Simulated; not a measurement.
# ZnAg: candidate structures, part 2 of 3

Aim: relax 2 candidate structures of ZnAg by the same steps and rank them by energy.

DFT PBE, scalar-relativistic, plane waves, PAW. Earlier steps stand in the parts before.

### Step 4. The relaxation (candidate A)

The input, input.yaml:

```yaml
crystal:
  lattice:
    - [3.1907435763, 0.0, 0.0]
    - [0.0, 3.1907435763, 0.0]
    - [0.0, 0.0, 3.1907435763]
  atoms:
    - { symbol: Zn, position: [0.5, 0.5, 0.5] }
    - { symbol: Ag, position: [0.0, 0.0, 0.0] }
basis:
  ecutwfc: 420
kpoints:
  mp_grid: { grid: [18, 18, 18] }
hamiltonian:
  xc: pbe
scf:
  occupations: { method: gaussian, width: 0.1 }
output:
  forces: true
  stress: true
  eigenvalues: true
  write_density: true
  write_potential: true
  elf: true
  volumetric_format: npy
relax:
  adjacent_minimum: "off"
  f_tol: 0.01
  max_steps: 80
  cell: { stress_tol: 0.05 }
```

Run with:

```console
> dft run input.yaml --threads 1 --pin off --max-ram 2560MiB --backend cpu --events-out ev --progress --plain --runs-dir out
```

Output:

```text
Warning: RAYON_NUM_THREADS=1 ignored (pool sized by the plan → 1); use --threads N
Engine: dft, aarch64-unknown-linux-gnu
Pseudopotentials: kind: paw
Pseudopotential: Zn, paw, valence charge 12, recommended cutoff 420 eV (normal), Zn.paw
Pseudopotential: Ag, paw, valence charge 19, recommended cutoff 420 eV (normal), Ag.paw
Functional definition: PBE
  parameter kappa = 0.804
  parameter beta = 0.06672455060314922
  exchange = pbe_x(kappa = kappa, mu = beta*pi^2/3)
  correlation = pbe_c(beta = beta)
Crystal: 2 atoms, lattice volume = 32.484 Å³
Basis set: ecut = 420 eV, 619 PW (Γ), exchange–correlation on 48×48×48 points (8 copies of the dense FFT grid, shifted against one another)
Bands: 20, of which v1, the nominal top of the filled ones, is band 16 counted from 1 (15 counted from 0)
Symmetry: 48 space group operations
Space group: Pm-3m (ITA 221), of the structure as read, at distance tolerance 3.2e-5 Å
k-points: 220 of 5832
Non-local potential: Zn, projectors of the file, l = 0: 2, l = 1: 2, l = 2: 3, l = 3: 1
Non-local potential: Ag, projectors of the file, l = 0: 3, l = 1: 2, l = 2: 2, l = 3: 1
PAW form: soft (Blöchl's): semilocal exchange-correlation on the pseudo side does not see the compensation charge
PAW one-centre angular grid: Zn, 590 points (default); XC on 64 Gauss nodes
PAW one-centre angular grid: Ag, 590 points (default); XC on 64 Gauss nodes
Initial density: superposition of atomic densities (neutral atoms: chi_scale 0, normalization atom), corrected by the library's trained network
Initial wavefunctions: pseudopotential atomic-orbital guess
Functional: x = pbe(κ = 0.804, μ = 0.2195149727645171), c = pbe(β = 0.06672455060314922)
SCF iter   1: F=—  HF=-10909.682601 eV  |F-HF|=—  |Δ(HF+E_count)|=         —  Δρ=1.10e-3  dr2=1.62e-4  ethr=1.77e-3  ⟨swp⟩=5.3  Hψ=18461  notcnv=0
preconditioner: auto → none  [insulator: Δε(μ)=0.117 eV  Ē_g=12.528 eV  σ=0.100 eV  W_gap=0.59  n_scr=6 (ndim 8)  ℏωp=31.2 eV  f_vac=0.000  D(μ)=0.32/eV (n_scr^D=0)  ε∞_Penn≈7.2]
SCF iter   2: F=—  HF=-10909.683406 eV  |F-HF|=—  |Δ(HF+E_count)|=   8.05e-4  Δρ=6.63e-4  dr2=4.70e-5  ethr=5.23e-7  ⟨swp⟩=2.3  Hψ=9635  notcnv=0
SCF iter   3: F=—  HF=-10909.683426 eV  |F-HF|=—  |Δ(HF+E_count)|=   2.07e-5  Δρ=3.24e-4  dr2=2.10e-5  ethr=1.52e-7  ⟨swp⟩=2.0  Hψ=6949  notcnv=0
SCF iter   4: F=—  HF=-10909.683432 eV  |F-HF|=—  |Δ(HF+E_count)|=   5.24e-6  Δρ=7.43e-5  dr2=1.11e-6  ethr=6.79e-8  ⟨swp⟩=2.2  Hψ=5972  notcnv=0
SCF iter   5: F=—  HF=-10909.683431 eV  |F-HF|=—  |Δ(HF+E_count)|=   6.02e-7  Δρ=2.73e-5  dr2=2.23e-7  ethr=3.60e-9  ⟨swp⟩=2.0  Hψ=6805  notcnv=0
SCF iter   6: F=-10909.683431 eV  HF=-10909.683431 eV  |F-HF|=6.91e-10  |Δ(HF+E_count)|=   6.23e-8  Δρ=4.35e-6  dr2=2.08e-9  ethr=3.23e-10  ⟨swp⟩=8.9  Hψ=26899  notcnv=0
SCF 1 converged in 6 iterations: F = -10909.683431 eV  dr2 = 2.08e-9
relax step   1: F+E_penalty+E_count = -10909.68343107 eV  Δ(F+E_penalty+E_count) = +0.000e0 eV  max|allowed force component| = 1.302e-29 eV/Å  Δτ_max = 0.0000 Å  P = -0.598 GPa  Ω = 32.484 Å³  (6 SCF iters, dr2 threshold 1.00e-7 eV, accepted)
Crystal: 2 atoms, lattice volume = 32.216 Å³
Initial density: handed on by an earlier stage of this run
Initial wavefunctions: those handed on with the density
iter 1 solved again at ethr=1.02e-6 eV; its pass at ethr=3.10e-3 eV (dr2=3.16e-4 eV) is discarded
SCF iter   1: F=—  HF=-10909.684058 eV  |F-HF|=—  |Δ(HF+E_count)|=         —  Δρ=9.59e-4  dr2=3.98e-4  ethr=1.02e-6  ⟨swp⟩=2.1  Hψ=22507  notcnv=0
preconditioner: auto → none  [insulator: Δε(μ)=0.104 eV  Ē_g=12.580 eV  σ=0.100 eV  W_gap=0.54  n_scr=6 (ndim 8)  ℏωp=31.4 eV  f_vac=0.000  D(μ)=0.32/eV (n_scr^D=0)  ε∞_Penn≈7.2]
SCF iter   2: F=—  HF=-10909.684002 eV  |F-HF|=—  |Δ(HF+E_count)|=   5.59e-5  Δρ=8.21e-4  dr2=1.76e-4  ethr=1.02e-6  ⟨swp⟩=2.0  Hψ=7587  notcnv=0
SCF iter   3: F=—  HF=-10909.683946 eV  |F-HF|=—  |Δ(HF+E_count)|=   5.60e-5  Δρ=1.44e-4  dr2=3.81e-6  ethr=5.69e-7  ⟨swp⟩=2.0  Hψ=5762  notcnv=0
SCF iter   4: F=—  HF=-10909.683946 eV  |F-HF|=—  |Δ(HF+E_count)|=   9.06e-7  Δρ=8.38e-5  dr2=1.39e-6  ethr=1.23e-8  ⟨swp⟩=2.0  Hψ=7576  notcnv=0
SCF iter   5: F=-10909.683945 eV  HF=-10909.683945 eV  |F-HF|=1.78e-9  |Δ(HF+E_count)|=   5.09e-7  Δρ=9.80e-6  dr2=1.43e-8  ethr=6.45e-10  ⟨swp⟩=6.2  Hψ=27161  notcnv=0
SCF 2 converged in 5 iterations: F = -10909.683945 eV  dr2 = 1.43e-8
relax step   2: F+E_penalty+E_count = -10909.68394507 eV  Δ(F+E_penalty+E_count) = -5.140e-4 eV  max|allowed force component| = 3.944e-31 eV/Å  Δτ_max = 0.0000 Å  P = +0.155 GPa  Ω = 32.216 Å³  energy of the carried Pulay correction = +1.375e-4 eV  (5 SCF iters, dr2 threshold 2.00e-7 eV, accepted)
Crystal: 2 atoms, lattice volume = 32.271 Å³
iter 1 solved again at ethr=4.26e-8 eV; its pass at ethr=3.10e-3 eV (dr2=1.32e-5 eV) is discarded
SCF iter   1: F=—  HF=-10909.683950 eV  |F-HF|=—  |Δ(HF+E_count)|=         —  Δρ=1.96e-4  dr2=1.68e-5  ethr=4.26e-8  ⟨swp⟩=2.1  Hψ=22461  notcnv=0
preconditioner: auto → none  [insulator: Δε(μ)=0.108 eV  Ē_g=12.574 eV  σ=0.100 eV  W_gap=0.55  n_scr=6 (ndim 8)  ℏωp=31.3 eV  f_vac=0.000  D(μ)=0.32/eV (n_scr^D=0)  ε∞_Penn≈7.2]
SCF iter   2: F=—  HF=-10909.683945 eV  |F-HF|=—  |Δ(HF+E_count)|=   5.20e-6  Δρ=1.68e-4  dr2=7.39e-6  ethr=4.26e-8  ⟨swp⟩=2.0  Hψ=7583  notcnv=0
SCF iter   3: F=—  HF=-10909.683943 eV  |F-HF|=—  |Δ(HF+E_count)|=   2.00e-6  Δρ=2.82e-5  dr2=1.55e-7  ethr=2.38e-8  ⟨swp⟩=2.0  Hψ=5754  notcnv=0
SCF iter   4: F=-10909.683943 eV  HF=-10909.683943 eV  |F-HF|=6.64e-8  |Δ(HF+E_count)|=   4.75e-8  Δρ=1.69e-5  dr2=5.58e-8  ethr=1.93e-10  ⟨swp⟩=8.3  Hψ=28199  notcnv=0
SCF 3 converged in 4 iterations: F = -10909.683943 eV  dr2 = 5.58e-8
relax step   3: F+E_penalty+E_count = -10909.68394284 eV  Δ(F+E_penalty+E_count) = +2.228e-6 eV  max|allowed force component| = 1.210e-29 eV/Å  Δτ_max = 0.0000 Å  P = -0.002 GPa  Ω = 32.271 Å³  energy of the carried Pulay correction = +1.093e-4 eV  (4 SCF iters, dr2 threshold 6.00e-8 eV, accepted)
Initial wavefunctions: pseudopotential atomic-orbital guess (no wavefunctions were taken with the density)
iter 1 solved again at ethr=2.11e-8 eV; its pass at ethr=3.10e-3 eV (dr2=6.54e-6 eV) is discarded
SCF iter   1: F=—  HF=-10909.683833 eV  |F-HF|=—  |Δ(HF+E_count)|=         —  Δρ=1.70e-5  dr2=3.60e-8  ethr=2.11e-8  ⟨swp⟩=3.1  Hψ=31356  notcnv=0
preconditioner: auto → none  [insulator: Δε(μ)=0.108 eV  Ē_g=12.573 eV  σ=0.100 eV  W_gap=0.55  n_scr=6 (ndim 8)  ℏωp=31.3 eV  f_vac=0.000  D(μ)=0.32/eV (n_scr^D=0)  ε∞_Penn≈7.2]
SCF iter   2: F=—  HF=-10909.683832 eV  |F-HF|=—  |Δ(HF+E_count)|=   1.38e-6  Δρ=2.42e-5  dr2=9.23e-8  ethr=1.16e-10  ⟨swp⟩=2.1  Hψ=7207  notcnv=0
SCF iter   3: F=—  HF=-10909.683832 eV  |F-HF|=—  |Δ(HF+E_count)|=   2.14e-8  Δρ=6.51e-6  dr2=3.96e-9  ethr=1.16e-10  ⟨swp⟩=2.0  Hψ=6845  notcnv=0
SCF iter   4: F=—  HF=-10909.683832 eV  |F-HF|=—  |Δ(HF+E_count)|=   4.64e-9  Δρ=4.24e-6  dr2=5.57e-9  ethr=1.28e-11  ⟨swp⟩=2.0  Hψ=7549  notcnv=0
SCF iter   5: F=—  HF=-10909.683832 eV  |F-HF|=—  |Δ(HF+E_count)|=   1.25e-9  Δρ=5.33e-7  dr2=4.92e-11  ethr=1.28e-11  ⟨swp⟩=2.0  Hψ=5691  notcnv=0
SCF iter   6: F=-10909.683832 eV  HF=-10909.683832 eV  |F-HF|=1.82e-12  |Δ(HF+E_count)|=  1.64e-11  Δρ=8.74e-8  dr2=1.16e-12  ethr=1.00e-12  ⟨swp⟩=5.1  Hψ=18411  notcnv=0
SCF 4 converged in 6 iterations: F = -10909.683832 eV  dr2 = 1.16e-12
relax step   4: F+E_penalty+E_count = -10909.68383159 eV  Δ(F+E_penalty+E_count) = +1.112e-4 eV  max|allowed force component| = 1.709e-29 eV/Å  Δτ_max = 0.0000 Å  P = -0.001 GPa  Ω = 32.271 Å³  stress off target by 5.71e-4 GPa  SCF on the basis re-selected at this cell (its energy is not comparable with the rows above)  (6 SCF iters)
basis re-selected at this cell: Δ(F+E_penalty+E_count) = +1.112e-4 eV, ΔP = +0.002 GPa vs the last step (what re-selecting the basis moved, of the pressure what is left beyond the Pulay correction that the steps carried, after the strain that the cell walked since its last selection, with what the two solves' SCF thresholds leave and, on support functions, any second-order correction that the steps lacked; it is no measure of the basis error at this ecutwfc). This SCF's stress stands 5.71e-4 GPa from its target on what of the cell is left free (relax.cell.stress_tol is 5.00e-2 GPa) and its largest allowed force component is 1.71e-29 eV/Å (relax.f_tol is 1.00e-2 eV/Å): within both
SCF converged after 6 iterations
Free energy (F): -10909.683832 eV
Harris-Foulkes:  -10909.683832 eV  (|F-HF|=1.82e-12)
Internal energy: -10909.682237 eV  (E = F + TS)
E sigma→0 (E₀):  -10909.683034 eV
Entropy (-TS):   -0.001595 eV (-0.797 meV/atom)
Fermi energy:    14.593751 eV
--- Per-component energies (eV) ---
  E_band       = -205.557923
  E_kinetic    = 657.517278
  E_local      = -3820.205738  (includes V_loc(G=0)·N_el)
  E_nonlocal   = 691.368344
  E_hartree    = 1678.995978
  E_xc         = -322.411896
  E_vxc        = -287.355875  (∫ρ·V_xc dr)
  E_paw        = -5727.714168  (= ΣΔE_a)
  E_vpaw       = -804.873815  (= ΣTr[D̂ρ^β])
  E_aug_tail   = -0.000085  (compensation charges beyond the density's cutoff)
  E_ewald      = -4067.231950
  E_smearing   = -0.001595  (= −TS)
  E_closure    = -0.000000  (closes the sum)
  Σ components = -10909.683832   (vs F -10909.683832, Δ=0.00e0)
--- Forces (eV/Å), atoms counted from 1 ---
  atom   1  Zn    -0.00000000    -0.00000000     0.00000000
  atom   2  Ag     0.00000000     0.00000000    -0.00000000
  max |Σ_I F_I| component: 3.31e-29 eV/Å
--- Stress (GPa, compression-positive) ---
       -0.000571       0.000000       0.000000
        0.000000      -0.000571      -0.000000
        0.000000      -0.000000      -0.000571
  P = ⅓ Tr σ = -0.0006 GPa (-0.006 kbar)
--- Band table (eV; the first three rows and the last of 220) ---
  k-point 0: bands = ["-78.0374", "-41.4923", "-41.4923", "-41.4923", "5.2813", "6.7311", "6.7311", "7.2758", "7.2758", "7.2758", "9.1608", "9.1608", "10.2629", "10.2629", "10.2629", "19.8106", "19.8106", "19.8106", "24.4841", "25.3995"]
  k-point 1: bands = ["-78.0373", "-41.4931", "-41.4922", "-41.4922", "5.3314", "6.7398", "6.7439", "7.2749", "7.2749", "7.2794", "9.1547", "9.1727", "10.2372", "10.2372", "10.2594", "19.3586", "19.8942", "19.8942", "24.6694", "25.3977"]
  k-point 2: bands = ["-78.0372", "-41.4954", "-41.4921", "-41.4921", "5.4804", "6.7652", "6.7813", "7.2721", "7.2721", "7.2899", "9.1369", "9.2072", "10.1645", "10.1645", "10.2492", "18.3376", "20.1406", "20.1406", "24.8401", "25.3923"]
  k-point 219: bands = ["-78.0336", "-41.5142", "-41.5142", "-41.5142", "7.0187", "7.0187", "7.0187", "7.5567", "7.5567", "8.4743", "8.4743", "8.4743", "10.6410", "10.6410", "16.1054", "18.6009", "18.6009", "18.6009", "19.1514", "19.1514"]
--- Relaxed structure (3 steps of the walk, 3 accepted, 1 SCFs on fresh bases) ---
  F+E_penalty+E_count = -10909.68383159 eV   max|allowed force component| = 1.709e-29 eV/Å   (the final SCF, on the basis selected at the relaxed cell)
  cell:  # Å, volume = 32.2710 Å³
    - [3.183740480883095, 5.140828627596137e-34, -3.209883240645393e-35]
    - [5.140828627596137e-34, 3.183740480883095, 0.0]
    - [-3.209883240645393e-35, 0.0, 3.183740480883095]
  atoms:
    - { symbol: Zn, position: [0.49999999999999994, 0.49999999999999994, 0.49999999999999994] }
    - { symbol: Ag, position: [-9.431235905257258e-37, 5.894522440742898e-38, 3.929681626990378e-38] }
```

Wall time 36 s (1 thread of Arm Neoverse V1, shared host); peak memory 0.42 GiB.

Step by step:

```
step  E - E(step 1) (eV/cell)  largest force component (eV/Å)  pressure (GPa)  volume (Å³)
   1                   0.0000                          0.0000           -0.60        32.48
   2                  -0.0005                          0.0000            0.15        32.22
   3                  -0.0005                          0.0000            0.00        32.27
   4                  -0.0004                          0.0000            0.00        32.27
```

Step 1 is the start. Step 4 repeats the geometry before it on a plane-wave basis chosen anew for that cell, so its energy need not be comparable with the rows above.

|  | before | after | change |
| --- | --- | --- | --- |
| a (Å) | 3.191 | 3.184 | -0.2 % |
| b (Å) | 3.191 | 3.184 | -0.2 % |
| c (Å) | 3.191 | 3.184 | -0.2 % |
| volume (Å³/atom) | 16.24 | 16.14 | -0.7 % |
| shortest distance (Å) | 2.763 | 2.757 | -0.2 % |
| space group (0.01 Å) | Pm-3m | Pm-3m | same |

Forces and stress were held to the start's 48 operations: a distortion of lower symmetry was not tested.

Density in a lattice plane of the grid's cell (edges 3.18 and 3.18 Å, at 0.000 of the third edge), which holds Ag.

Ten even steps from '0' (0.11 e/Å³) to '9' (21.11 e/Å³):
```
886531000000000000013568
665321000000000000012356
443210000000000000001234
221100000000000000000112
000000000000000000000000
000000000000000000000000
000000000000000000000000
000000000000000000000000
000000000000000000000000
000000000000000000000000
000000000000000000000000
000000000000000000000000
000000000000000000000000
000000000000000000000000
000000000000000000000000
221100000000000000000112
443210000000000000001234
665321000000000000012356
886531000000000000013568
997532000000000000023579
```
Columns run along the first of these edges and rows up along the second, over one cell in 24 and 20 even steps from the bottom left corner. Atoms in the plane (fractional): Ag at (1.00, 0.00).

ELF in the same plane.

Ten even steps from '0' (0.17) to '9' (0.87):
```
988654310000000001345688
877654210000000001245677
665543110000000001134556
554332100000000000123345
333211000000100000011233
111100000011111000000111
000000000111111100000000
000000001111111110000000
000000011111111111000000
000000111111111111100000
000000011111111111000000
000000001111111110000000
000000000111111100000000
111100000011111000000111
333211000000100000011233
554332100000000000123345
665543110000000001134556
877654210000000001245677
988654310000000001345688
998764320000000002346789
```
Columns run along the first of these edges and rows up along the second, over one cell in 24 and 20 even steps from the bottom left corner. Atoms in the plane (fractional): Ag at (1.00, 0.00).

Both are smooth fields of the valence electrons: close to the nuclei they are not physical.

### Step 5. Candidate B: structure listed in a database for this formula (Cm, No. 8)

Symmetry: Cm, No. 8, monoclinic system. The conventional cell has a = 4.975 Å, b = 2.873 Å, c = 4.418 Å, α = 90.00°, β = 90.38°, γ = 90.00°. Zn (site symmetry m) is surrounded by 6 Ag at 2.75 to 2.77 Å and 6 Zn at 2.87 Å. Ag (site symmetry m) has 6 Zn at 2.75 to 2.77 Å and 6 Ag at 2.87 Å as nearest neighbours.

```cif
data_structure
_symmetry_space_group_name_H-M 'P 1'
_symmetry_Int_Tables_number 1
_cell_length_a 2.8723
_cell_length_b 2.8723
_cell_length_c 4.4176
_cell_angle_alpha 90.326
_cell_angle_beta 90.326
_cell_angle_gamma 60.010
_cell_volume 31.56
loop_
_atom_site_label
_atom_site_type_symbol
_atom_site_fract_x
_atom_site_fract_y
_atom_site_fract_z
_atom_site_occupancy
Zn1 Zn 0.33332 0.33332 0.25000 1
Ag1 Ag 0.66667 0.66667 0.75000 1
```

### Step 6. Quick check of gap, pressure and forces (candidate B)

The input, input.yaml:

```yaml
crystal:
  lattice:
    - [2.4873260551, -1.4363366924, 0.0]
    - [2.4873260551, 1.4363366924, 0.0]
    - [-0.0290379432, 0.0, 4.4175516368]
  atoms:
    - { symbol: Zn, position: [0.33332127, 0.33332127, 0.24999943] }
    - { symbol: Ag, position: [0.66667473, 0.66667473, 0.75000157] }
basis:
  ecutwfc: 420
kpoints:
  mp_grid: { grid: [8, 8, 4] }
hamiltonian:
  xc: pbe
scf:
  occupations: { method: gaussian, width: 0.1 }
  lower_state_search: "off"
output:
  forces: true
  stress: true
  eigenvalues: true
```

Run with:

```console
> dft run input.yaml --threads 1 --pin off --max-ram 2560MiB --backend cpu --events-out ev --progress --plain --runs-dir out
```

Output, cut to the lines that bear on the results:

```text
Warning: RAYON_NUM_THREADS=1 ignored (pool sized by the plan → 1); use --threads N
[...]
Pseudopotentials: kind: paw
Pseudopotential: Zn, paw, valence charge 12, recommended cutoff 420 eV (normal), Zn.paw
Pseudopotential: Ag, paw, valence charge 19, recommended cutoff 420 eV (normal), Ag.paw
Functional definition: PBE
[...]
Crystal: 2 atoms, lattice volume = 31.565 Å³
[...]
--- Stress (GPa, compression-positive) ---
        2.960433      -0.000000       0.087518
       -0.000000       2.940300      -0.000000
        0.087518      -0.000000       5.411334
  P = ⅓ Tr σ = 3.7707 GPa (37.707 kbar)
--- Band table (eV; the first three rows and the last of 78) ---
  k-point 0: bands = ["-77.5765", "-41.1036", "-40.9460", "-40.9459", "5.4629", "7.0240", "7.4602", "7.4607", "7.7448", "7.7450", "8.8451", "9.8670", "9.8687", "10.8453", "10.8457", "13.5110", "17.0245", "29.6441", "29.6488", "30.0680"]
[...]
```

It took 6.5 s on 1 thread of Arm Neoverse V1, shared host; peak memory 0.34 GiB.

From the probe: pressure 3.8 GPa, largest force 0.00 eV/Å, gap on this mesh none (metal). By this gap the next run takes a mesh of 22×22×12.

(Continued in part 3 of 3.)
